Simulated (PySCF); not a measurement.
# CH3F3Si (methyltrifluorosilane) at M06-L/6-31G(d) (spherical functions)

Aim: the energy change on altering one bond length of CH3F3Si (methyltrifluorosilane) at M06-L/6-31G* (spherical functions), from 2 runs. 

The results are computed with PySCF 2.14.0.

1 further run of the same task is left out (set aside as unsound or not needed).

**1. Starting point**

CH3F3Si: 8 atoms, total charge 0, spin state singlet. As SMILES, `C[Si](F)(F)F`. The coordinates come from a PBE0-D4/def2-TZVP relaxation.

Bond lengths: C1–Si2 1.828 Å, Si2–F3 1.579 Å, Si2–F4 1.579 Å, Si2–F5 1.579 Å, C1–H6 1.092 Å, C1–H7 1.092 Å, C1–H8 1.092 Å. Some angles: C1–Si2–F3 111.8°, C1–Si2–F4 111.8°, C1–Si2–F5 111.8°, F3–Si2–F4 107.1°, F3–Si2–F5 107.1°, F4–Si2–F5 107.1°, Si2–C1–H6 110.5°, Si2–C1–H7 110.5°, Si2–C1–H8 110.5°, H6–C1–H7 108.4°.

**2. A single-point energy at M06-L/6-31G(d) (spherical functions)**

Contents of job.py:

```python
from pyscf import gto, dft

system = gto.M(
    atom='''
C     -1.521796    -0.345253     0.990216
Si     1.328100     0.267396    -0.862471
F      3.729186    -1.034058     0.338639
F      1.076010    -0.761560    -3.651707
F      1.916182     3.186078    -1.054089
H     -1.893884    -2.371984     1.095096
H     -1.304478     0.377756     2.910367
H     -3.155465     0.573910     0.128312
''',
    basis='6-31g*',
    max_memory=1860,
    verbose=4,
    spin=0,
    unit='bohr',
)

ks = dft.RKS(system, xc='m06-l')
ks.grids.level = 5
ks.conv_tol = 1e-10
ks.kernel()
if not ks.converged:
    ks = ks.newton().run(ks.mo_coeff, ks.mo_occ)

etot = ks.e_tot
print(f'total energy: {etot:.8f} hartree')
```

Command:

```bash
$ OMP_NUM_THREADS=1 python job.py
```

What it wrote:

```text
PySCF version 2.14.0

[INPUT] num. atoms = 8
[INPUT] num. electrons = 50
[INPUT] charge = 0
[INPUT] spin (= nelec alpha-beta = 2S) = 0
[INPUT] symmetry False subgroup None
[INPUT] Mole.unit = bohr
[INPUT] Symbol           X                Y                Z      unit          X                Y                Z       unit  Magmom
[INPUT]  1 C     -0.805299762869  -0.182700019602   0.523999741088 AA   -1.521796000000  -0.345253000000   0.990216000000 Bohr   0.0
[INPUT]  2 Si     0.702800253823   0.141499869491  -0.456399998279 AA    1.328100000000   0.267396000000  -0.862471000000 Bohr   0.0
[INPUT]  3 F      1.973400246482  -0.547199928370   0.179200041529 AA    3.729186000000  -1.034058000000   0.338639000000 Bohr   0.0
[INPUT]  4 F      0.569399970722  -0.403000196748  -1.932400125357 AA    1.076010000000  -0.761560000000  -3.651707000000 Bohr   0.0
[INPUT]  5 F      1.013999846375   1.685999869814  -0.557799877081 AA    1.916182000000   3.186078000000  -1.054089000000 Bohr   0.0
[INPUT]  6 H     -1.002200252926  -1.255199877467   0.579499846970 AA   -1.893884000000  -2.371984000000   1.095096000000 Bohr   0.0
[INPUT]  7 H     -0.690300029746   0.199899866488   1.540099891814 AA   -1.304478000000   0.377756000000   2.910367000000 Bohr   0.0
[INPUT]  8 H     -1.669800167856   0.303700093119   0.067899786288 AA   -3.155465000000   0.573910000000   0.128312000000 Bohr   0.0

nuclear repulsion = 263.834403677353
number of shells = 38
number of NR pGTOs = 171
number of NR cGTOs = 80
basis = 6-31g*
ecp = {}

******** <class 'pyscf.dft.rks.RKS'> ********
method = RKS
initial guess = minao
damping factor = 0
level_shift factor = 0
DIIS = <class 'pyscf.scf.diis.CDIIS'>
diis_start_cycle = 1
diis_space = 8
diis_damp = 0
SCF conv_tol = 1e-10
SCF conv_tol_grad = None
SCF max_cycles = 50
direct_scf = True
direct_scf_tol = 1e-13
XC library pyscf.dft.libxc version 7.0.0
    S. Lehtola, C. Steigemann, M. J.T. Oliveira, and M. A.L. Marques.,  SoftwareX 7, 1–5 (2018)
XC functionals = m06-l
    Y. Zhao and D. G. Truhlar.,  Theor. Chem. Acc. 120, 215 (2008)
radial grids:
    Treutler-Ahlrichs [JCP 102, 346 (1995); DOI:10.1063/1.469408] (M4) radial grids

becke partition: Becke, JCP 88, 2547 (1988); DOI:10.1063/1.454033
pruning grids: <function nwchem_prune>
grids dens level: 5
symmetrized grids: False
atomic radii adjust function: <function treutler_atomic_radii_adjust>
small_rho_cutoff = 0
Set gradient conv threshold to 1e-05
Initial guess from minao.
tot grids = 288784
init E= -629.373841858422
  HOMO = -0.408323142452751  LUMO = -0.00608140912200295  gap/eV = 10.94556
cycle= 1 E= -628.9036232049  delta_E= 0.47  |g|= 0.997  |ddm|= 2.54
  HOMO = -0.242397193099603  LUMO = 0.0795767815767738  gap/eV = 8.76136
cycle= 2 E= -628.694487456034  delta_E= 0.209  |g|= 1.51  |ddm|= 1.56
  HOMO = -0.320363297644839  LUMO = 0.0603988566180647  gap/eV = 10.36107
cycle= 3 E= -629.068185512179  delta_E= -0.374  |g|= 0.102  |ddm|= 0.983
  HOMO = -0.335455094222547  LUMO = 0.0553167872049878  gap/eV = 10.63344
cycle= 4 E= -629.070407046961  delta_E= -0.00222  |g|= 0.0345  |ddm|= 0.106
  HOMO = -0.331903427928414  LUMO = 0.0564848776746087  gap/eV = 10.56858
cycle= 5 E= -629.070708865593  delta_E= -0.000302  |g|= 0.00218  |ddm|= 0.0275
  HOMO = -0.33160390351829  LUMO = 0.0567230801677026  gap/eV = 10.56692
cycle= 6 E= -629.070709887879  delta_E= -1.02e-06  |g|= 0.000645  |ddm|= 0.00262
  HOMO = -0.33169078338391  LUMO = 0.056653729553136  gap/eV = 10.56739
cycle= 7 E= -629.070709991055  delta_E= -1.03e-07  |g|= 6.17e-05  |ddm|= 0.000852
  HOMO = -0.331693821465092  LUMO = 0.0566523569728026  gap/eV = 10.56744
cycle= 8 E= -629.070709992167  delta_E= -1.11e-09  |g|= 1.25e-05  |ddm|= 9.35e-05
  HOMO = -0.331695529409618  LUMO = 0.056651415113818  gap/eV = 10.56746
cycle= 9 E= -629.070709992192  delta_E= -2.47e-11  |g|= 7.96e-06  |ddm|= 1.44e-05
  HOMO = -0.331695829045356  LUMO = 0.0566511740097337  gap/eV = 10.56746
Extra cycle  E= -629.070709992174  delta_E= 1.82e-11  |g|= 1.3e-05  |ddm|= 1.26e-05
converged SCF energy = -629.070709992174
total energy: -629.07070999 hartree
```

It took 26 s on 1 thread of Intel Xeon Platinum 8259CL at 2.50GHz (Skylake/Cascade Lake), shared host; peak memory 0.42 GiB.

**3. The distorted shape**

Contents of calc.py:

```python
from pyscf import gto, dft

system = gto.M(
    atom=[
    ('C', (-1.821778, 0.368259, 0.015521)),
    ('Si', (-0.313678, 0.692459, -0.964879)),
    ('F', (1.973400, -0.547200, 0.179200)),
    ('F', (-0.447078, 0.147959, -2.440879)),
    ('F', (-0.002478, 2.236959, -1.066279)),
    ('H', (-2.018678, -0.704241, 0.071021)),
    ('H', (-1.706778, 0.750859, 1.031621)),
    ('H', (-2.686278, 0.854659, -0.440579)),
],
    spin=0,
    verbose=3,
    basis='6-31g*',
    charge=0,
    max_memory=1860,
)

ks = dft.RKS(system, xc='m06-l')
ks.grids.level = 5
ks.conv_tol = 1e-10
ks.kernel()
if not ks.converged:
    ks = ks.newton().run(ks.mo_coeff, ks.mo_occ)

e_tot = ks.e_tot
print('Final energy', e_tot)
```

Command:

```bash
$ OMP_NUM_THREADS=1 python calc.py
```

What it wrote:

```text
converged SCF energy = -628.877619235102
Final energy -628.8776192351024
```

Run time: 42 s. Hardware: 1 thread of Intel Xeon Platinum 8259CL at 2.50GHz (Skylake/Cascade Lake), shared host; peak memory 0.42 GiB.

**4. Results**

Level: M06-L/6-31G* (spherical functions).

| quantity | value |
| --- | --- |
| first shape: total energy | -629.07071 Eh |
| first shape: dipole moment | 2.30 D |
| first shape: HOMO energy | -9.03 eV |
| first shape: LUMO energy | 1.54 eV |
| first shape: HOMO–LUMO gap | 10.57 eV |
| distorted shape: total energy | -628.87762 Eh |
| distorted shape: dipole moment | 5.96 D |
| distorted shape: HOMO energy | -5.93 eV |
| distorted shape: LUMO energy | -4.18 eV |
| distorted shape: HOMO–LUMO gap | 1.75 eV |
| energy change with the Si2–F3 bond stretched from 1.579 to 2.842 Å | 5.254 eV |

**Reading.** One bond (distorted shape) is far stretched, which a spin-restricted single reference describes badly; a broken-symmetry solution may lie lower. With the Si2–F3 bond stretched from 1.579 to 2.842 Å the energy rises by 5.25 eV (507 kJ/mol). The first shape isn't relaxed at this level, so the change isn't measured from a minimum. A restricted reference can't describe the breaking bond well at this length. Mulliken charges (distorted shape) run from -0.84 on C1 to +1.29 on Si2.
